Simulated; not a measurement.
# BrClH2NSi radical: one molecule under many settings

Aim: run BrClH2NSi radical under a spread of inputs, and see what each costs and gives.

The runs use an electronic-structure code, Gaussian basis; the settings change from run to run.

**1. The relaxed structure**

An earlier PBE0-D4 in a triple-zeta def2 set relaxation fixed the geometry.

SMILES `N[Si](Cl)Br`, 6 atoms, charge 0, spin multiplicity 2.

Atoms are counted from 1 here; the program's logs count them from 0.

Bond lengths: N1–Si2 1.702 Å, N1–H5 1.008 Å, N1–H6 1.008 Å, Si2–Cl3 2.060 Å, Si2–Br4 2.233 Å. Angles: Si2–N1–H5 120.6°, Si2–N1–H6 120.8°, H5–N1–H6 113.0°, N1–Si2–Cl3 106.4°, N1–Si2–Br4 107.7°, Cl3–Si2–Br4 112.1°.

Geometry (Å):

```xyz
6

N    -0.31625    0.69514    0.50362
Si    0.62978   -0.25934   -0.54152
Cl    1.35656   -1.81682    0.59395
Br   -0.69373   -0.96989   -2.19436
H    -0.02021    0.86649    1.45167
H    -0.91394    1.42043    0.14033
```

**2. wB97M-V/aug-cc-pVTZ**

Options: charge -1, multiplicity 1, atoms shaken by 0.03 Å.

Input file in.yaml:

```yaml
crystal:
  periodic: [false, false, false]
  atoms:
    - {symbol: N, position_ang: [-0.341154, 0.703956, 0.499818]}
    - {symbol: Si, position_ang: [0.658926, -0.161884, -0.525322]}
    - {symbol: Cl, position_ang: [1.324748, -1.791173, 0.611752]}
    - {symbol: Br, position_ang: [-0.656868, -1.008927, -2.198970]}
    - {symbol: H, position_ang: [-0.036720, 0.860329, 1.433032]}
    - {symbol: H, position_ang: [-0.880223, 1.441882, 0.123884]}
basis:
  gaussian: {orbitals: aug-cc-pVTZ}
total_charge: -1
hamiltonian: {xc: {name: wB97M-V}}
output: {forces: true}
```

Launch:

```sh
$ dft run in.yaml --threads 4 --pin off --events-out ev --progress --plain --max-ram 10444MiB
```

The log of the run:

```text
Functional definition: wB97M-V
  name "wB97M-V"
  cite "Mardirossian & Head-Gordon, J. Chem. Phys. 144, 214110 (2016) doi:10.1063/1.4952647"
  cite "Becke, J. Chem. Phys. 107, 8554 (1997) doi:10.1063/1.475007"
  cite "Vydrov & Van Voorhis, J. Chem. Phys. 133, 244103 (2010) doi:10.1063/1.3521275"
  # Of w^i u^j: cxij and so on, Table III.
  parameter omega = 0.3/bohr
  parameter cx = 0.15
  parameter cx01 = 1.007
  parameter cx10 = 0.259
  parameter css00 = 0.443
  parameter css04 = -1.437
  parameter css10 = -4.535
  parameter css20 = -3.390
  parameter css43 = 4.278
  parameter cos00 = 1.000
  parameter cos10 = 1.358
  parameter cos20 = 2.924
  parameter cos21 = -8.812
  parameter cos60 = -1.390
  parameter cos61 = 9.142
  parameter b = 6.0
  parameter c = 0.01
  gx(w, u) = 1 - cx + cx01*u + cx10*w
  gss(w, u) = css00 + css04*u^4 + css10*w + css20*w^2 + css43*w^4*u^3
  gos(w, u) = cos00 + cos10*w + (cos20 + cos21*u)*w^2 + (cos60 + cos61*u)*w^6
  exchange = spin_sum(e_x_unif_sr(omega)*gx(b97_w, b97_u_x)) + cx*exact_x_sr(omega) + exact_x_lr(omega)
  correlation = spin_sum(e_c_pw_mod_same_spin*gss(b97_w, b97_u_same))
      + integral(e_c_pw_mod_opposite_spin*gos(b97_w_opposite, b97_u_opposite)) + vv10(b, c)
1485 factors; their error is unknown
388 factors; integrals over basis functions are off by at most 1.6e-5 eV
mean field evaluation 1: about -91967.3957 eV, gradient 3.9e1 eV
mean field evaluation 2: about -91967.5485 eV, gradient 3.8e1 eV
mean field evaluation 4: about -91970.3065 eV, gradient 1.2e0 eV
mean field evaluation 8: about -91970.3163 eV, gradient 5.0e-2 eV
mean field evaluation 16: about -91970.4577 eV, gradient 6.3e-4 eV
mean field -91970.45765326 eV, -3379.8519789420 hartree, gradient 6.2e-5 eV, S^2 0.000000; 0 other end points of the search recorded, 0 dependent functions left out
the calculation of the forces begins
reference -91970.45771325 eV, -3379.8519811467 hartree; 38, 38 occupied and 213, 213 virtual orbitals, 1485 factors
Total energy: -91970.45771325 eV, -3379.8519811467 hartree
Atom 0 at    -0.341154     0.703956     0.499818 Å, force    -1.815386    -0.164802     1.562809 eV/Å
Atom 1 at     0.658926    -0.161884    -0.525322 Å, force     3.563323     1.294477    -2.418005 eV/Å
Atom 2 at     1.324748    -1.791173     0.611752 Å, force    -0.070763    -1.313339     1.158255 eV/Å
Atom 3 at    -0.656868    -1.008927    -2.198970 Å, force    -1.294102    -0.708805    -0.698311 eV/Å
Atom 4 at    -0.036720     0.860329     1.433032 Å, force     0.052774     0.172139     0.623631 eV/Å
Atom 5 at    -0.880223     1.441882     0.123884 Å, force    -0.435846     0.720330    -0.228379 eV/Å
Dipole moment:    -0.497126     0.114505     0.078457 e Å
```

Run time: 15 s. Hardware: 4 threads of Arm Neoverse V2, shared host; peak memory 1.1 GiB.

Largest force 4.497 eV/Å.

**3. MP2/ANO-RCC-VTZP**

Set apart from the defaults: restricted open-shell orbitals, relativity set to scalar, high accuracy.

Input file in.yaml:

```yaml
crystal:
  periodic: [false, false, false]
  atoms:
    - {symbol: N, position_ang: [-0.316250, 0.695143, 0.503625]}
    - {symbol: Si, position_ang: [0.629776, -0.259345, -0.541520]}
    - {symbol: Cl, position_ang: [1.356558, -1.816825, 0.593950]}
    - {symbol: Br, position_ang: [-0.693734, -0.969888, -2.194359]}
    - {symbol: H, position_ang: [-0.020213, 0.866488, 1.451671]}
    - {symbol: H, position_ang: [-0.913937, 1.420426, 0.140332]}
basis:
  gaussian: {orbitals: ANO-RCC-VTZP}
magnetization: {spin_polarized: false, initial_magnetization: 1}
hamiltonian: {xc: {name: HF}, pseudopotentials: {relativity: scalar}}
correlation: {method: mp2}
accuracy: high
```

The command is unchanged.

The log of the run:

```text
Functional definition: HF
  name "HF"
  cite "Fock, Z. Phys. 61, 126 (1930) doi:10.1007/BF01340294"
  parent pbe
  exchange = exact_x
  correlation = 0
3016 factors; integrals over basis functions are off by at most 4.3e-9 eV
mean field evaluation 1: about -92806.8972 eV, gradient 3.4e1 eV
mean field evaluation 2: about -92807.0341 eV, gradient 3.5e1 eV
mean field evaluation 4: about -92810.0821 eV, gradient 3.5e0 eV
mean field evaluation 8: about -92810.1805 eV, gradient 3.4e-1 eV
mean field evaluation 16: about -92810.1814 eV, gradient 3.7e-7 eV
mean field -92810.18139257 eV, -3410.7112571764 hartree, gradient 1.8e-8 eV, S^2 0.750000; 0 other end points of the search recorded, 0 dependent functions left out
mean field evaluation 32: about -92810.2374 eV, gradient 2.8e-4 eV
20 core orbitals not correlated: weight in the atoms' cores, before any rotation towards them, 1.000 or more for the frozen orbitals, at most 0.000 for the correlated occupied ones
reference -92810.18139257 eV, -3410.7112571764 hartree; 18, 17 occupied and 131, 132 virtual orbitals, 3016 factors
second order -19.56288015 eV of doubles, -0.03133080 eV of singles
Total energy: -92829.77560351 eV, -3411.4313311470 hartree
Relativity: scalar
```

Run time: 43 s. Hardware: 4 threads of Arm Neoverse V2, shared host; peak memory 1.1 GiB.

**4. HSE06/STO-3G**

Set apart from the defaults: multiplicity 4, high accuracy.

Changes to in.yaml since step 3:

```diff
@@ -10,6 +10,6 @@
 basis:
-  gaussian: {orbitals: ANO-RCC-VTZP}
-magnetization: {spin_polarized: false, initial_magnetization: 1}
-hamiltonian: {xc: {name: HF}, pseudopotentials: {relativity: scalar}}
-correlation: {method: mp2}
+  gaussian: {orbitals: STO-3G}
+magnetization: {spin_polarized: true, initial_magnetization: 3}
+hamiltonian: {xc: {name: HSE06}}
 accuracy: high
+output: {forces: true}
```

The command is unchanged.

The log of the run:

```text
Functional definition: HSE06
  name "HSE06"
  cite "Heyd, Scuseria & Ernzerhof, J. Chem. Phys. 118, 8207 (2003) doi:10.1063/1.1564060"
  cite "Krukau, Vydrov, Izmaylov & Scuseria, J. Chem. Phys. 125, 224106 (2006) doi:10.1063/1.2404663"
  cite "Heyd & Scuseria, J. Chem. Phys. 120, 7274 (2004) doi:10.1063/1.1668634"
  cite "Ernzerhof & Perdew, J. Chem. Phys. 109, 3313 (1998) doi:10.1063/1.476928"
  cite "Perdew, Burke & Ernzerhof, Phys. Rev. Lett. 77, 3865 (1996) doi:10.1103/PhysRevLett.77.3865"
  parent pbe
  parameter a = 0.25
  parameter omega = 0.11/bohr
  # The whole range is PBE's own exchange, as in plane waves. The composition of these papers is wPBEh.
  exchange = pbe_x - a*pbe_x_sr(omega) + a*exact_x_sr(omega)
  correlation = pbe_c
733 factors; integrals over basis functions are off by at most 3.5e-8 eV
74 factors; integrals over basis functions are off by at most 1.1e-9 eV
mean field evaluation 1: about -90933.2351 eV, gradient 8.8e0 eV
mean field evaluation 2: about -90926.3837 eV, gradient 2.5e1 eV
mean field evaluation 4: about -90933.2264 eV, gradient 1.0e1 eV
mean field evaluation 8: about -90934.5448 eV, gradient 2.6e-1 eV
mean field evaluation 16: about -90934.5672 eV, gradient 1.3e-3 eV
mean field evaluation 32: about -90932.9467 eV, gradient 9.1e0 eV
mean field -90934.56721080 eV, -3341.7837073333 hartree, gradient 1.5e-8 eV, S^2 3.751166; 9 other end points of the search recorded, 0 dependent functions left out
the calculation of the forces begins
reference -90934.56721293 eV, -3341.7837074117 hartree; 39, 36 occupied and 4, 7 virtual orbitals, 733 factors
Total energy: -90934.56721293 eV, -3341.7837074117 hartree
Atom 0 at    -0.316250     0.695143     0.503625 Å, force    -0.721585     0.334954     0.854591 eV/Å
Atom 1 at     0.629776    -0.259345    -0.541520 Å, force     4.750527     0.428616     2.137834 eV/Å
Atom 2 at     1.356558    -1.816825     0.593950 Å, force     1.708837    -1.275521     2.048412 eV/Å
Atom 3 at    -0.693734    -0.969888    -2.194359 Å, force    -4.820421    -1.711439    -6.884381 eV/Å
Atom 4 at    -0.020213     0.866488     1.451671 Å, force     0.326527     0.855000     2.249362 eV/Å
Atom 5 at    -0.913937     1.420426     0.140332 Å, force    -1.243885     1.368388    -0.405817 eV/Å
Dipole moment:    -0.366573     1.006724    -0.081813 e Å
```

Run time: 3.2 s. Hardware: 4 threads of Arm Neoverse V2, shared host.

Largest force 8.577 eV/Å, dipole 5.16 D, ⟨S²⟩ 3.751.

**5. HSE06/def2-mTZVP**

Set apart from the defaults: D3(BJ) with three-body dispersion.

Changes to in.yaml since step 4:

```diff
@@ -10,6 +10,4 @@
 basis:
-  gaussian: {orbitals: STO-3G}
-magnetization: {spin_polarized: true, initial_magnetization: 3}
-hamiltonian: {xc: {name: HSE06}}
-accuracy: high
-output: {forces: true}
+  gaussian: {orbitals: def2-mTZVP}
+magnetization: {spin_polarized: true, initial_magnetization: 1}
+hamiltonian: {xc: {name: HSE06}, dispersion: d3bjatm}
```

The command is unchanged.

The log of the run:

```text
Functional definition: HSE06
  name "HSE06"
  cite "Heyd, Scuseria & Ernzerhof, J. Chem. Phys. 118, 8207 (2003) doi:10.1063/1.1564060"
  cite "Krukau, Vydrov, Izmaylov & Scuseria, J. Chem. Phys. 125, 224106 (2006) doi:10.1063/1.2404663"
  cite "Heyd & Scuseria, J. Chem. Phys. 120, 7274 (2004) doi:10.1063/1.1668634"
  cite "Ernzerhof & Perdew, J. Chem. Phys. 109, 3313 (1998) doi:10.1063/1.476928"
  cite "Perdew, Burke & Ernzerhof, Phys. Rev. Lett. 77, 3865 (1996) doi:10.1103/PhysRevLett.77.3865"
  parent pbe
  parameter a = 0.25
  parameter omega = 0.11/bohr
  # The whole range is PBE's own exchange, as in plane waves. The composition of these papers is wPBEh.
  exchange = pbe_x - a*pbe_x_sr(omega) + a*exact_x_sr(omega)
  correlation = pbe_c
912 factors; integrals over basis functions are off by at most 1.1e-3 eV
84 factors; integrals over basis functions are off by at most 3.3e-7 eV
mean field evaluation 1: about -91947.7998 eV, gradient 4.3e1 eV
mean field evaluation 2: about -91924.2726 eV, gradient 7.4e1 eV
mean field evaluation 4: about -91954.5990 eV, gradient 4.0e0 eV
mean field evaluation 8: about -91954.6633 eV, gradient 1.3e-1 eV
mean field evaluation 16: about -91954.6634 eV, gradient 1.4e-4 eV
mean field -91954.66339076 eV, -3379.2715505011 hartree, gradient 2.0e-5 eV, S^2 0.752481; 0 other end points of the search recorded, 0 dependent functions left out
reference -91954.66342707 eV, -3379.2715518355 hartree; 38, 37 occupied and 67, 68 virtual orbitals, 912 factors
Total energy: -91954.80702407 eV, -3379.2768289276 hartree
```

Wall time 1.6 s (4 threads of Arm Neoverse V2, shared host).

⟨S²⟩ 0.752.

**6. wB97M-V/STO-3G**

Set apart from the defaults: atoms shaken by 0.03 Å, density fitting with cc-pVTZ-jkfit, high accuracy.

Input file in.yaml:

```yaml
crystal:
  periodic: [false, false, false]
  atoms:
    - {symbol: N, position_ang: [-0.418743, 0.677827, 0.492714]}
    - {symbol: Si, position_ang: [0.646009, -0.275597, -0.563446]}
    - {symbol: Cl, position_ang: [1.367430, -1.826239, 0.655107]}
    - {symbol: Br, position_ang: [-0.707400, -1.002967, -2.164351]}
    - {symbol: H, position_ang: [-0.081613, 0.871361, 1.428776]}
    - {symbol: H, position_ang: [-0.885295, 1.404714, 0.128418]}
basis:
  gaussian: {orbitals: STO-3G, fitting: {mean_field: cc-pVTZ-jkfit}}
magnetization: {spin_polarized: true, initial_magnetization: 1}
hamiltonian: {xc: {name: wB97M-V}}
accuracy: high
output: {forces: true}
```

Same command.

The log of the run:

```text
Functional definition: wB97M-V
  name "wB97M-V"
  cite "Mardirossian & Head-Gordon, J. Chem. Phys. 144, 214110 (2016) doi:10.1063/1.4952647"
  cite "Becke, J. Chem. Phys. 107, 8554 (1997) doi:10.1063/1.475007"
  cite "Vydrov & Van Voorhis, J. Chem. Phys. 133, 244103 (2010) doi:10.1063/1.3521275"
  # Of w^i u^j: cxij and so on, Table III.
  parameter omega = 0.3/bohr
  parameter cx = 0.15
  parameter cx01 = 1.007
  parameter cx10 = 0.259
  parameter css00 = 0.443
  parameter css04 = -1.437
  parameter css10 = -4.535
  parameter css20 = -3.390
  parameter css43 = 4.278
  parameter cos00 = 1.000
  parameter cos10 = 1.358
  parameter cos20 = 2.924
  parameter cos21 = -8.812
  parameter cos60 = -1.390
  parameter cos61 = 9.142
  parameter b = 6.0
  parameter c = 0.01
  gx(w, u) = 1 - cx + cx01*u + cx10*w
  gss(w, u) = css00 + css04*u^4 + css10*w + css20*w^2 + css43*w^4*u^3
  gos(w, u) = cos00 + cos10*w + (cos20 + cos21*u)*w^2 + (cos60 + cos61*u)*w^6
  exchange = spin_sum(e_x_unif_sr(omega)*gx(b97_w, b97_u_x)) + cx*exact_x_sr(omega) + exact_x_lr(omega)
  correlation = spin_sum(e_c_pw_mod_same_spin*gss(b97_w, b97_u_same))
      + integral(e_c_pw_mod_opposite_spin*gos(b97_w_opposite, b97_u_opposite)) + vv10(b, c)
588 factors; integrals over basis functions are off by at most 1.9e-2 eV
588 factors; integrals over basis functions are off by at most 1.3e-9 eV
mean field evaluation 1: about -90958.8681 eV, gradient 1.7e1 eV
mean field evaluation 2: about -90960.9279 eV, gradient 1.1e1 eV
mean field evaluation 4: about -90961.7154 eV, gradient 3.6e-1 eV
mean field evaluation 8: about -90961.7201 eV, gradient 8.1e-3 eV
mean field evaluation 16: about -90961.7201 eV, gradient 1.4e-5 eV
mean field -90961.72012627 eV, -3342.7815585719 hartree, gradient 4.1e-8 eV, S^2 0.752660; 0 other end points of the search recorded, 0 dependent functions left out
the calculation of the forces begins
reference -90961.72012876 eV, -3342.7815586635 hartree; 38, 37 occupied and 5, 6 virtual orbitals, 588 factors
Total energy: -90961.72012876 eV, -3342.7815586635 hartree
Atom 0 at    -0.418743     0.677827     0.492714 Å, force     3.931705    -6.467512     0.872062 eV/Å
Atom 1 at     0.646009    -0.275597    -0.563446 Å, force    -0.731518     1.338221     0.380215 eV/Å
Atom 2 at     1.367430    -1.826239     0.655107 Å, force    -0.079310    -0.288975     0.264887 eV/Å
Atom 3 at    -0.707400    -1.002967    -2.164351 Å, force    -0.069659    -0.168872    -0.049378 eV/Å
Atom 4 at    -0.081613     0.871361     1.428776 Å, force     0.312813     0.345442     1.102555 eV/Å
Atom 5 at    -0.885295     1.404714     0.128418 Å, force    -3.364031     5.241695    -2.570341 eV/Å
Dipole moment:     0.034335     0.796903     0.047057 e Å
```

Run time: 18 s. Hardware: 4 threads of Arm Neoverse V2, shared host; peak memory 0.83 GiB.

Largest force 7.619 eV/Å, dipole 3.84 D, ⟨S²⟩ 0.753.

**7. wB97/def2-mTZVP**

This run has charge +1, multiplicity 1, atoms shaken by 0.03 Å.

Input file in.yaml:

```yaml
crystal:
  periodic: [false, false, false]
  atoms:
    - {symbol: N, position_ang: [-0.329861, 0.742764, 0.500887]}
    - {symbol: Si, position_ang: [0.649884, -0.243309, -0.603000]}
    - {symbol: Cl, position_ang: [1.363811, -1.762281, 0.646081]}
    - {symbol: Br, position_ang: [-0.686191, -0.960287, -2.182967]}
    - {symbol: H, position_ang: [-0.033540, 0.876346, 1.464598]}
    - {symbol: H, position_ang: [-0.888111, 1.381908, 0.157535]}
basis:
  gaussian: {orbitals: def2-mTZVP}
total_charge: 1
hamiltonian: {xc: {name: wB97}}
```

Launched as before.

The log of the run:

```text
Functional definition: wB97
  name "wB97"
  cite "Chai & Head-Gordon, J. Chem. Phys. 128, 084106 (2008) doi:10.1063/1.2834918"
  cite "Becke, J. Chem. Phys. 107, 8554 (1997) doi:10.1063/1.475007"
  parameter omega = 0.4/bohr
  parameter cx1 = 1.13116
  parameter cx2 = -2.74915
  parameter cx3 = 12.0900
  parameter cx4 = -5.71642
  parameter css1 = -2.55352
  parameter css2 = 11.8926
  parameter css3 = -26.9452
  parameter css4 = 17.0927
  parameter cos1 = 3.99051
  parameter cos2 = -17.0066
  parameter cos3 = 1.07292
  parameter cos4 = 8.88211
  # The coefficients of nought are those of the uniform gas.
  exchange = spin_sum(e_x_unif_sr(omega)*poly(b97_u_x, 1, cx1, cx2, cx3, cx4)) + exact_x_lr(omega)
  correlation = spin_sum(e_c_pw_same_spin*poly(b97_u_same, 1, css1, css2, css3, css4))
      + integral(e_c_pw_opposite_spin*poly(b97_u_opposite, 1, cos1, cos2, cos3, cos4))
1035 factors; their error is unknown
330 factors; integrals over basis functions are off by at most 1.3e-5 eV
mean field evaluation 1: about -91958.2815 eV, gradient 6.5e1 eV
mean field evaluation 2: about -91951.1694 eV, gradient 8.1e1 eV
mean field evaluation 4: about -91966.6553 eV, gradient 3.2e0 eV
mean field evaluation 8: about -91966.6794 eV, gradient 1.3e-1 eV
mean field evaluation 16: about -91966.6424 eV, gradient 3.8e-4 eV
mean field -91966.64237988 eV, -3379.7117702316 hartree, gradient 6.3e-5 eV, S^2 0.000000; 0 other end points of the search recorded, 0 dependent functions left out
reference -91966.64237083 eV, -3379.7117698988 hartree; 37, 37 occupied and 68, 68 virtual orbitals, 1035 factors
Total energy: -91966.64237083 eV, -3379.7117698988 hartree
```

It took 1.9 s on 4 threads of Arm Neoverse V2, shared host.

**8. B2GP-PLYP/STO-3G**

Options: the search for lower states set to full.

Input file in.yaml:

```yaml
crystal:
  periodic: [false, false, false]
  atoms:
    - {symbol: N, position_ang: [-0.316250, 0.695143, 0.503625]}
    - {symbol: Si, position_ang: [0.629776, -0.259345, -0.541520]}
    - {symbol: Cl, position_ang: [1.356558, -1.816825, 0.593950]}
    - {symbol: Br, position_ang: [-0.693734, -0.969888, -2.194359]}
    - {symbol: H, position_ang: [-0.020213, 0.866488, 1.451671]}
    - {symbol: H, position_ang: [-0.913937, 1.420426, 0.140332]}
basis:
  gaussian: {orbitals: STO-3G}
magnetization: {spin_polarized: true, initial_magnetization: 1}
hamiltonian: {xc: {name: B2GP-PLYP}}
scf: {lower_state_search: full}
output: {forces: true}
```

Same command.

The log of the run:

```text
Functional definition: B2GP-PLYP
  name "B2GP-PLYP"
  cite "Karton, Tarnopolsky, Lamère, Schatz & Martin, J. Phys. Chem. A 112, 12868 (2008) doi:10.1021/jp801805p"
  cite "Becke, Phys. Rev. A 38, 3098 (1988) doi:10.1103/PhysRevA.38.3098"
  cite "Lee, Yang & Parr, Phys. Rev. B 37, 785 (1988) doi:10.1103/PhysRevB.37.785"
  parameter a = 0.65
  parameter c = 0.36
  exchange = (1 - a)*b88_x + a*exact_x
  correlation = (1 - c)*lyp_c + c*(mp2_os + mp2_ss)
467 factors; integrals over basis functions are off by at most 2.8e-5 eV
mean field evaluation 1: about -90929.0427 eV, gradient 1.5e1 eV
mean field evaluation 2: about -90929.0720 eV, gradient 1.5e1 eV
mean field evaluation 4: about -90931.3072 eV, gradient 1.2e0 eV
mean field evaluation 8: about -90931.3278 eV, gradient 5.0e-2 eV
mean field evaluation 16: about -90931.3279 eV, gradient 9.6e-6 eV
mean field evaluation 32: about -90931.3279 eV, gradient 2.4e-3 eV
mean field evaluation 64: about -90931.3272 eV, gradient 1.5e-1 eV
mean field -90931.32785823 eV, -3341.6646633222 hartree, gradient 2.2e-6 eV, S^2 0.754410; 3 other end points of the search recorded, 0 dependent functions left out
20 core orbitals not correlated: weight in the atoms' cores, before any rotation towards them, 0.999 or more for the frozen orbitals, at most 0.000 for the correlated occupied ones
reference -90931.32794172 eV, -3341.6646663904 hartree; 18, 17 occupied and 5, 6 virtual orbitals, 467 factors
second order -2.71956457 eV of doubles, -0.00000000 eV of singles
the calculation of the forces begins
Total energy: -90932.30698496 eV, -3341.7006455659 hartree
Atom 0 at    -0.316250     0.695143     0.503625 Å, force     0.073487    -1.302194    -0.460241 eV/Å
Atom 1 at     0.629776    -0.259345    -0.541520 Å, force     0.230282     1.091045    -1.384348 eV/Å
Atom 2 at     1.356558    -1.816825     0.593950 Å, force     0.333652    -1.109854     0.912047 eV/Å
Atom 3 at    -0.693734    -0.969888    -2.194359 Å, force    -0.160341    -0.075989     0.030469 eV/Å
Atom 4 at    -0.020213     0.866488     1.451671 Å, force     0.312835     0.358541     1.275801 eV/Å
Atom 5 at    -0.913937     1.420426     0.140332 Å, force    -0.789915     1.038452    -0.373727 eV/Å
Dipole moment:    -0.000033     0.792691     0.116192 e Å
```

Run time: 2 s. Hardware: 4 threads of Arm Neoverse V2, shared host.

Largest force 1.778 eV/Å, dipole 3.85 D, ⟨S²⟩ 0.754.

[end of part 1 of 2]
